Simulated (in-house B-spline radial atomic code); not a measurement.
# Po⁶⁹⁺: excited configurations

Aim: the energies of several excited configurations of Po⁶⁹⁺ above a reference configuration, each from its own self-consistent run.

Program: in-house B-spline radial atomic code version 1. Level of theory: Dirac-Hartree-Fock, average of configuration, Fermi nucleus, basis-set limit. These are calculated values, not measurements, unless marked.

## Step 1: The atom as given

* element: polonium (Z = 84)
* charge: +69
* electrons: 15
* configuration: [Ne] 3s2 3p3
* Hamiltonian: Dirac-Coulomb
* nucleus: Fermi, rms radius 5.563 fm

The outer shells:

[Ne] 3s2 3p3
```
[Ne] core
3s [↑↓]
3p [↑ ][↑ ][↑ ]
```

The boxes draw the filling by Hund's rule, which heavy ions in jj coupling don't follow; these runs average over all states of the configuration.

Input settings:

```ini
Z = 84
electrons = 15.0
configuration = [Ne] 3s2 3p3
hamiltonian = dirac
method = hf
spin_polarised = False
nucleus = fermi
rms_radius = 5.5628
mass_number = 209
atomic_mass = 208.982430361
speed_of_light = 137.035999084
```

This reference run was done before. Its total energy is -16385.023866 hartree, and its levels are (the highest eight at most):

```csv
orbital,occupation,energy (eV),<r> (bohr)
1s1/2,2,-99796.0,0.01553
2s1/2,2,-22855.1,0.06388
2p1/2,2,-22224.4,0.05234
2p3/2,4,-19706.6,0.06116
3s1/2,2,-9147.82,0.1564
3p1/2,1,-8927.53,0.1464
3p3/2,2,-8257.78,0.1595
```

## Step 2: Run with [Ne] 3s2 3p2 5g1

Input settings:

```ini
Z = 84
electrons = 15.0
configuration = [Ne] 3s2 3p2 5g1
hamiltonian = dirac
method = hf
spin_polarised = False
nucleus = fermi
rms_radius = 5.5628
mass_number = 209
atomic_mass = 208.982430361
speed_of_light = 137.035999084
```

## Step 3: Run with [Ne] 3s1 3p3 5p1

The settings differ from step 2 so:

```diff
@@ -2,3 +2,3 @@
 electrons = 15.0
-configuration = [Ne] 3s2 3p2 5g1
+configuration = [Ne] 3s1 3p3 5p1
 hamiltonian = dirac
```

## Step 4: [Ne] 3s2 3p2 6f1

The settings differ from step 3 so:

```diff
@@ -2,3 +2,3 @@
 electrons = 15.0
-configuration = [Ne] 3s1 3p3 5p1
+configuration = [Ne] 3s2 3p2 6f1
 hamiltonian = dirac
```

## Step 5: Configuration [Ne] 3s2 3p2 6d1

The settings differ from step 4 so:

```diff
@@ -2,3 +2,3 @@
 electrons = 15.0
-configuration = [Ne] 3s2 3p2 6f1
+configuration = [Ne] 3s2 3p2 6d1
 hamiltonian = dirac
```

## Step 6: Run with [Ne] 3s2 3p2 7d1

The settings differ from step 5 so:

```diff
@@ -2,3 +2,3 @@
 electrons = 15.0
-configuration = [Ne] 3s2 3p2 6d1
+configuration = [Ne] 3s2 3p2 7d1
 hamiltonian = dirac
```

**Question.** How far above the reference does each configuration lie (order and size, in eV)?

**Answer**, as computed:

| net move | configuration | energy above the reference (eV) | with Breit, QED, recoil (eV) | largest <r> (bohr) |
| --- | --- | --- | --- | --- |
| 3p → 5g | [Ne] 3s2 3p2 5g1 | 5799.80 | 5787.40 | 0.390 |
| 3s → 5p | [Ne] 3s1 3p3 5p1 | 6260.02 | 6244.08 | 0.488 |
| 3p → 6d | [Ne] 3s2 3p2 6d1 | 6567.44 | 6555.55 | 0.706 |
| 3p → 6f | [Ne] 3s2 3p2 6f1 | 6601.30 | 6588.95 | 0.675 |
| 3p → 7d | [Ne] 3s2 3p2 7d1 | 7080.65 | 7068.56 | 0.980 |

Quantum defects of the promoted electron, δ = n − ζ/√(−2ε) with ζ = 70 and ε its orbital energy in hartree:

| promotion | δ |
| --- | --- |
| 3p → 5g | 0.013 |
| 3s → 5p | 0.195 |
| 3p → 6d | 0.096 |
| 3p → 6f | 0.043 |
| 3p → 7d | 0.098 |

The energies run from 5799.80 eV (3p → 5g) to 7080.65 eV (3p → 7d). Of those tabulated, the defect is largest for 5p (0.19) and least for 5g (0.01). Two partly filled shells share a symmetry and can mix in the average, which may lower the energy, for: 3s → 5p. These are averages over configurations, without correlation, not spectroscopic levels.

Run times: 6 timed runs behind this took 0.24 to 0.35 s of wall time each (median 0.29 s), on one thread (processor not recorded).
